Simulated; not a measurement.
# Mn3Zn: trial inputs, part 3 of 3

The task: vary one input for Mn3Zn at random, run each variation, and where one fails, undo its changes one group at a time.

DFT PBE, scalar-relativistic, plane waves, PAW for the reference; the trials change it, as their inputs show. Earlier steps stand in the parts before.

These settings were drawn at random to show what each does; none of the numbers is a converged property of the crystal.

The input of step 2, to which the differences refer:

```yaml
crystal:
  lattice:
    - [-1.75441, 1.75441, 3.821799]
    - [1.75441, -1.75441, 3.821799]
    - [1.75441, 1.75441, -3.821799]
  atoms:
    - { symbol: Mn, position: [0.75, 0.25, 0.5], spin: 4.0 }
    - { symbol: Mn, position: [0.25, 0.75, 0.5], spin: 4.0 }
    - { symbol: Mn, position: [0.5, 0.5, 0.0], spin: 4.0 }
    - { symbol: Zn, position: [0.0, 0.0, 0.0] }
basis:
  ecutwfc: 420
kpoints:
  mp_grid: { grid: [6, 6, 6] }
hamiltonian:
  xc: pbe
scf:
  occupations: { method: gaussian, width: 0.1 }
  lower_state_search: "off"
output:
  forces: true
  stress: true
  eigenvalues: true
  populations: true
magnetization:
  spin_polarized: true
```

## 5. Trial 2, with the mixing set back

File input.yaml:

```yaml
crystal:
  lattice:
    - [-1.75441, 1.75441, 3.821799]
    - [1.75441, -1.75441, 3.821799]
    - [1.75441, 1.75441, -3.821799]
  atoms:
    - { symbol: Mn, position: [0.75, 0.25, 0.5], spin: 1.13 }
    - { symbol: Mn, position: [0.25, 0.75, 0.5], spin: 1.13 }
    - { symbol: Mn, position: [0.5, 0.5, 0.0], spin: 1.63 }
    - { symbol: Zn, position: [0.0, 0.0, 0.0] }
basis:
  xc_grid: 4
kpoints:
  mp_grid: { kspacing: 1.2 }
hamiltonian:
  xc: pbesol
  dispersion: d4
scf:
  occupations: { method: gaussian, width: 0.1 }
  lower_state_search: standard
  max_iter: 59
output:
  forces: true
  stress: true
  eigenvalues: true
  populations: true
magnetization:
  spin_polarized: true
```

Launch:

```bash
> dft run input.yaml --threads 1 --pin off --max-ram 1331MiB --backend cpu --events-out ev --progress --plain --runs-dir out
```

What it wrote:

```text
Warning: RAYON_NUM_THREADS=1 ignored (pool sized by the plan → 1); use --threads N
Engine: dft, x86_64-unknown-linux-gnu
Pseudopotentials: kind: paw
Pseudopotential: Mn, paw, valence charge 15, recommended cutoff 420 eV (normal), Mn.paw
Pseudopotential: Zn, paw, valence charge 12, recommended cutoff 420 eV (normal), Zn.paw
Functional definition: PBEsol
  exchange = pbesol_x
  correlation = pbesol_c
Crystal: 4 atoms, lattice volume = 47.053 Å³
Basis set: ecut = 420 eV, 933 PW (Γ), exchange–correlation on 128×128×128 points (64 copies of the dense FFT grid, shifted against one another)
Bands: 37, of which v1, the nominal top of the filled ones, is band 29 counted from 1 (28 counted from 0)
Symmetry: 16 space group operations
Space group: I4/mmm (ITA 139), of the structure as read, at distance tolerance 3.6e-5 Å
Magnetic group: BNS 139.531 (UNI 1191), of the structure as read, at distance tolerance 3.6e-5 Å
k-points: 6 of 27
Non-local potential: Mn, projectors of the file, l = 0: 3, l = 1: 2, l = 2: 3, l = 3: 1
Non-local potential: Zn, projectors of the file, l = 0: 2, l = 1: 2, l = 2: 3, l = 3: 1
PAW form: soft (Blöchl's): semilocal exchange-correlation on the pseudo side does not see the compensation charge
PAW frozen core: Mn, regenerated for the run's functional, and the local potential with it (the file was generated under x = pbe(κ = 0.804, μ = 0.2195149727645171), c = pbe(β = 0.06672455060314922))
PAW frozen core: Zn, regenerated for the run's functional, and the local potential with it (the file was generated under x = pbe(κ = 0.804, μ = 0.2195149727645171), c = pbe(β = 0.06672455060314922))
PAW one-centre angular grid: Mn, 590 points (default); XC on 64 Gauss nodes
PAW one-centre angular grid: Zn, 590 points (default); XC on 64 Gauss nodes
Initial density: superposition of atomic densities (chi_scale 0.1, normalization cell)
Starting moments: Σ|m| = 3.89 μB on 3 of 4 sites
Initial wavefunctions: pseudopotential atomic-orbital guess
Functional: x = pbesol(κ = 0.804, μ = 0.12345679012345678), c = pbesol(β = 0.046)
SCF iter   1: F=—  HF=-14888.041434 eV  |F-HF|=—  |Δ(HF+E_count)|=         —  Δρ=8.77e-2 (↑8.77e-2 ↓6.87e-2)  dr2=6.69e0  dr2_m=5.73e-1  M=2.908 μB ∫|m|=2.967 μB  β_m=0.30  ethr=3.10e-3  ⟨swp⟩=5.7  Hψ=1429  notcnv=0
Mixer restart at iter 1: flushing history
preconditioner: auto → Kerker (q_TF=auto, 2.817 Å⁻¹)  [metal: Δε(μ)=0.078 eV  Ē_g=6.071 eV  σ=0.100 eV  W_gap=0.42  n_scr=14 (ndim 8)  ℏωp=31.1 eV  f_vac=0.000  D(μ)=4.78/eV (n_scr^D=68)]
spin=Collinear: Kerker preconditioning applied to the charge; magnetization (m = ρ↑ − ρ↓) channel mixes plain (no charge-response kernel on spin).
SCF iter   2: F=—  HF=-14885.788038 eV  |F-HF|=—  |Δ(HF+E_count)|=    2.25e0  Δρ=3.50e-2 (↑3.05e-2 ↓3.50e-2)  dr2=1.28e0  dr2_m=1.85e-1  M=3.311 μB ∫|m|=3.386 μB  β_m=0.37  ethr=3.10e-3  ⟨swp⟩=2.7  Hψ=841  notcnv=0  defer=19
SCF iter   3: F=—  HF=-14886.354626 eV  |F-HF|=—  |Δ(HF+E_count)|=   5.67e-1  Δρ=2.52e-2 (↑2.52e-2 ↓2.22e-2)  dr2=7.08e-1  dr2_m=1.47e-1  M=3.507 μB ∫|m|=3.612 μB  β_m=0.69  ethr=2.25e-3  ⟨swp⟩=2.0  Hψ=609  notcnv=0  defer=18
SCF iter   4: F=—  HF=-14887.137791 eV  |F-HF|=—  |Δ(HF+E_count)|=   7.83e-1  Δρ=1.47e-2 (↑1.47e-2 ↓1.28e-2)  dr2=2.51e-1  dr2_m=5.26e-2  M=3.505 μB ∫|m|=3.636 μB  β_m=0.84  ethr=1.24e-3  ⟨swp⟩=2.8  Hψ=740  notcnv=0  defer=18
SCF iter   5: F=—  HF=-14887.274276 eV  |F-HF|=—  |Δ(HF+E_count)|=   1.36e-1  Δρ=1.69e-2 (↑1.69e-2 ↓1.13e-2)  dr2=1.43e-1  dr2_m=6.25e-2  M=3.601 μB ∫|m|=3.753 μB  β_m=0.87  ethr=4.40e-4  ⟨swp⟩=2.2  Hψ=820  notcnv=0  defer=18
SCF iter   6: F=—  HF=-14887.262518 eV  |F-HF|=—  |Δ(HF+E_count)|=   1.18e-2  Δρ=6.35e-3 (↑6.35e-3 ↓4.52e-3)  dr2=3.32e-2  dr2_m=3.19e-3  M=3.537 μB ∫|m|=3.705 μB  β_m=0.93  ethr=2.50e-4  ⟨swp⟩=2.5  Hψ=780  notcnv=0  defer=18
SCF iter   7: F=—  HF=-14887.259429 eV  |F-HF|=—  |Δ(HF+E_count)|=   3.09e-3  Δρ=8.78e-3 (↑8.78e-3 ↓5.95e-3)  dr2=4.61e-3  dr2_m=2.27e-2  M=3.616 μB ∫|m|=3.799 μB  β_m=0.31  ethr=5.82e-5  ⟨swp⟩=2.0  Hψ=705  notcnv=0  defer=18
SCF iter   8: F=-14887.247876 eV  HF=-14887.261068 eV  |F-HF|=1.32e-2  |Δ(HF+E_count)|=   1.64e-3  Δρ=5.19e-3 (↑1.64e-3 ↓5.19e-3)  dr2=1.38e-2  dr2_m=2.95e-3  M=3.649 μB ∫|m|=3.855 μB  β_m=0.63  ethr=8.09e-6  ⟨swp⟩=2.2  Hψ=869  notcnv=0  defer=18
SCF iter   9: F=-14887.254945 eV  HF=-14887.262992 eV  |F-HF|=8.05e-3  |Δ(HF+E_count)|=   1.92e-3  Δρ=9.70e-3 (↑9.70e-3 ↓6.42e-3)  dr2=5.41e-3  dr2_m=2.75e-2  M=3.672 μB ∫|m|=3.896 μB  β_m=0.24  ethr=8.09e-6  ⟨swp⟩=2.0  Hψ=840  notcnv=0  defer=18  recentre
[... 12 lines left out ...]
SCF iter  21: F=-14887.543851 eV  HF=-14887.543863 eV  |F-HF|=1.20e-5  |Δ(HF+E_count)|=   2.97e-5  Δρ=1.57e-4 (↑8.73e-5 ↓1.57e-4)  dr2=1.48e-5  dr2_m=3.68e-6  M=2.333 μB ∫|m|=7.240 μB  β_m=0.80  ethr=6.87e-8  ⟨swp⟩=2.2  Hψ=727  notcnv=0  defer=20
SCF iter  22: F=-14887.543862 eV  HF=-14887.543861 eV  |F-HF|=7.54e-8  |Δ(HF+E_count)|=   1.13e-6  Δρ=3.84e-5 (↑3.84e-5 ↓2.39e-5)  dr2=3.65e-7  dr2_m=2.73e-7  M=2.333 μB ∫|m|=7.240 μB  β_m=0.90  ethr=2.60e-8  ⟨swp⟩=2.1  Hψ=562  notcnv=0  defer=20
SCF iter  23: F=-14887.543861 eV  HF=-14887.543862 eV  |F-HF|=3.69e-7  |Δ(HF+E_count)|=   1.22e-7  Δρ=2.61e-5 (↑1.44e-5 ↓2.61e-5)  dr2=6.94e-7  dr2_m=2.12e-8  M=2.333 μB ∫|m|=7.241 μB  β_m=0.95  ethr=6.41e-10  ⟨swp⟩=2.0  Hψ=664  notcnv=0  defer=20
SCF iter  24: F=-14887.543862 eV  HF=-14887.543862 eV  |F-HF|=1.13e-7  |Δ(HF+E_count)|=   7.43e-8  Δρ=1.04e-5 (↑5.27e-6 ↓1.04e-5)  dr2=1.32e-7  dr2_m=3.30e-9  M=2.333 μB ∫|m|=7.240 μB  β_m=0.93  ethr=6.41e-10  ⟨swp⟩=2.0  Hψ=553  notcnv=0  defer=20
SCF iter  25: F=-14887.543862 eV  HF=-14887.543862 eV  |F-HF|=4.62e-9  |Δ(HF+E_count)|=   1.15e-8  Δρ=3.12e-6 (↑1.53e-6 ↓3.12e-6)  dr2=7.97e-9  dr2_m=3.77e-10  M=2.333 μB ∫|m|=7.241 μB  β_m=0.96  ethr=2.32e-10  ⟨swp⟩=2.0  Hψ=546  notcnv=0  defer=20
SCF iter  26: F=-14887.543862 eV  HF=-14887.543862 eV  |F-HF|=2.10e-8  |Δ(HF+E_count)|=   1.86e-9  Δρ=3.38e-6 (↑3.38e-6 ↓3.02e-6)  dr2=2.19e-8  dr2_m=8.66e-11  M=2.333 μB ∫|m|=7.241 μB  ethr=1.40e-11  ⟨swp⟩=8.2  Hψ=1656  notcnv=0
SCF 1 converged in 26 iterations: F = -14887.543862 eV  dr2 = 2.19e-8
Following another order of moments beside the converged state, stage 1: an SCF sets out from the point that it leads to. It is the close's own density with some sites' moments turned against the others'
Initial density: handed on by an earlier stage of this run
Starting moments: Σ|m| = 3.89 μB on 3 of 4 sites; this step starts from the density that it was given
Initial wavefunctions: those handed on with the density
iter 1 solved again at ethr=5.21e-5 eV; its pass at ethr=3.10e-3 eV (dr2=2.97e-2 eV) is discarded
SCF iter   1: F=—  HF=-14887.292397 eV  |F-HF|=—  |Δ(HF+E_count)|=         —  Δρ=5.86e-2 (↑5.86e-2 ↓5.50e-2)  dr2=3.08e-2  dr2_m=1.37e0  M=5.246 μB ∫|m|=5.448 μB  β_m=0.30  ethr=5.21e-5  ⟨swp⟩=1.0  Hψ=1700  notcnv=0
preconditioner: auto → Kerker (q_TF=auto, 2.817 Å⁻¹)  [metal: Δε(μ)=0.048 eV  Ē_g=6.441 eV  σ=0.100 eV  W_gap=0.26  n_scr=14 (ndim 8)  ℏωp=31.1 eV  f_vac=0.000  D(μ)=7.31/eV (n_scr^D=106)]
spin=Collinear: Kerker preconditioning applied to the charge; magnetization (m = ρ↑ − ρ↓) channel mixes plain (no charge-response kernel on spin).
SCF iter   2: F=—  HF=-14887.314146 eV  |F-HF|=—  |Δ(HF+E_count)|=   2.17e-2  Δρ=5.39e-2 (↑5.39e-2 ↓5.13e-2)  dr2=1.54e-2  dr2_m=1.18e0  M=4.881 μB ∫|m|=5.098 μB  β_m=0.22  ethr=5.21e-5  ⟨swp⟩=2.1  Hψ=636  notcnv=0
SCF iter   3: F=—  HF=-14887.292379 eV  |F-HF|=—  |Δ(HF+E_count)|=   2.18e-2  Δρ=3.08e-2 (↑3.08e-2 ↓2.97e-2)  dr2=3.49e-2  dr2_m=3.87e-1  M=3.871 μB ∫|m|=4.101 μB  β_m=0.46  ethr=2.70e-5  ⟨swp⟩=2.7  Hψ=921  notcnv=0
The result is that of the SCF whose close was followed: turn 1, of some sites' moments at its close, led to an SCF (3 iterations) that was given up 0.25 eV over the state that stood by then; no lower state was reached; 3 iterations were spent on what was left
at 4 of the mixer's solves, the last at iteration 12, it left a direction of its history that read negative out of its fit and stepped the other way along it
SCF converged after 26 iterations
Magnetization: 2.3332 μB (29.6666 up, 27.3334 down)
Absolute magnetization: 7.2439 μB (∫|ρ↑−ρ↓|, with the PAW one-centre terms)
Spin contamination: 1.8824 ħ² per cell (⟨S²⟩ above its minimum at these occupations)
Per-site moments (μB) at R_I (Å): [(2.238672375439161, 1.02345804658473), (2.2386723754391613, 1.02345804658473), (-2.2930606055008447, 1.02345804658473), (-2.297790281555092e-7, 1.02345804658473)]
Free energy (F): -14887.543862 eV
Harris-Foulkes:  -14887.543862 eV  (|F-HF|=2.10e-8)
Internal energy: -14887.525874 eV  (E = F + TS)
E sigma→0 (E₀):  -14887.534868 eV
Entropy (-TS):   -0.017987 eV (-4.497 meV/atom)
Fermi energy:    17.379138 eV
--- Per-component energies (eV) ---
  E_band       = -467.841409
  E_kinetic    = 1053.800767
  E_local      = -6408.231703  (includes V_loc(G=0)·N_el)
  E_nonlocal   = 1335.856065
  E_hartree    = 2660.096170
  E_xc         = -480.496216
  E_vxc        = -495.885101  (∫ρ·V_xc dr)
  E_paw        = -5592.859003  (= ΣΔE_a)
  E_vpaw       = -1273.575278  (= ΣTr[D̂ρ^β])
  E_aug_tail   = -0.000390  (compensation charges beyond the density's cutoff)
  E_ewald      = -7456.133267
  E_disp       = -0.864602  (pairwise vdW)
  E_core_change = 1.306306  (= ΣΔE_core)
  E_smearing   = -0.017987  (= −TS)
  E_closure    = -0.000000  (closes the sum)
  Σ components = -14887.543862   (vs F -14887.543862, Δ=0.00e0)
--- Forces (eV/Å), atoms counted from 1 ---
  atom   1  Mn     0.00000000    -0.00000000     0.00000000
  atom   2  Mn    -0.00000000     0.00000000     0.00000000
  atom   3  Mn     0.00000000     0.00000000     0.00000000
  atom   4  Zn    -0.00000000     0.00000000    -0.00000000
  max |Σ_I F_I| component: 3.47e-18 eV/Å
--- Stress (GPa, compression-positive) ---
        4.009216       0.000000      -0.000000
        0.000000       4.009216      -0.000000
       -0.000000       0.000000     -11.940384
  P = ⅓ Tr σ = -1.3073 GPa (-13.073 kbar)
--- Band table (eV; the first three rows and the last of 12) ---
  k-point 0 ↑: bands = ["-62.4740", "-62.3726", "-60.2099", "-31.5499", "-31.4540", "-31.3794", "-31.3794", "-31.0327", "-31.0327", "-29.1551", "-29.1101", "-29.1101", "7.9648", "9.8927", "9.9378", "10.0296", "10.1815", "10.1815", "13.1392", "13.5821", "14.2412", "14.3884", "14.3884", "16.2122", "16.2122", "16.5425", "16.8148", "17.6508", "17.8521", "17.8959", "17.9978", "17.9978", "18.4819", "18.8033", "24.1889", "24.1889", "25.1620"]
  k-point 1 ↑: bands = ["-62.4352", "-62.4098", "-60.2098", "-31.5077", "-31.4914", "-31.4234", "-31.3321", "-31.0933", "-31.0056", "-29.1582", "-29.1195", "-29.1113", "9.9275", "9.9593", "10.1575", "10.1664", "10.2761", "10.6973", "12.9241", "14.3720", "14.4500", "14.8989", "14.9510", "15.0091", "15.4297", "15.7892", "16.5124", "16.6115", "16.7869", "16.9620", "17.9596", "18.3314", "18.7242", "19.6590", "19.8483", "22.6581", "23.0737"]
  k-point 2 ↑: bands = ["-62.4482", "-62.3976", "-60.2100", "-31.5224", "-31.4768", "-31.3027", "-31.2940", "-31.1270", "-31.1206", "-29.1594", "-29.1161", "-29.1089", "9.5298", "10.0452", "10.1242", "10.1244", "10.1730", "10.2337", "13.1379", "13.7984", "14.3221", "14.6237", "14.8926", "14.9047", "15.8016", "15.9327", "16.4501", "16.7040", "16.8590", "17.1689", "17.8796", "18.2308", "18.7452", "19.5800", "20.2599", "22.1821", "25.0364"]
  k-point 5 ↓: bands = ["-62.7198", "-59.9991", "-59.9454", "-31.6409", "-31.5799", "-31.5710", "-29.0097", "-29.0000", "-28.9069", "-28.8580", "-28.8205", "-28.8160", "9.9384", "10.0651", "10.1040", "10.1478", "10.1913", "11.2094", "12.6837", "13.3084", "14.4261", "14.8490", "15.0101", "15.1565", "16.3573", "16.6448", "17.6346", "17.7655", "18.3116", "18.3122", "18.5597", "18.8059", "18.9931", "19.5371", "19.6276", "23.3603", "26.7045"]
--- Löwdin populations: 4 sites ---
  site symbol       q [e]    m [muB]
     0     Mn     14.9776     2.3982
     1     Mn     14.9776     2.3982
     2     Mn     14.9995    -2.4632
     3     Zn     11.0537     0.0128
  spilling = 0.017396 (of n_electrons = 57.000000)
```

Run time: 7.8 s. Hardware: 1 thread of an x86-64 CPU, shared host; peak memory 0.5 GiB.



## 6. Summary of the trials

What follows sums up all 3 parts.

| trial | keys drawn | first outcome | set back | last run, energy against the reference (per atom) | its CPU time |
| --- | --- | --- | --- | --- | --- |
| 1 | the k-points, the occupations | converged | none | 2.64 meV | 13 s |
| 2 | the dispersion correction, the wavefunction cutoff, the k-points, the mixing, the search for lower states, the functional, the grid and accuracy keys | not converged | the mixing | n/a | 7.8 s |

Of the 2 drawn inputs in this table 1 converged at once. Energies (at zero smearing) are compared only where functional, U, dispersion, potentials, charge, fields and number of atoms are the reference's. Settings here are deliberately varied, not converged.
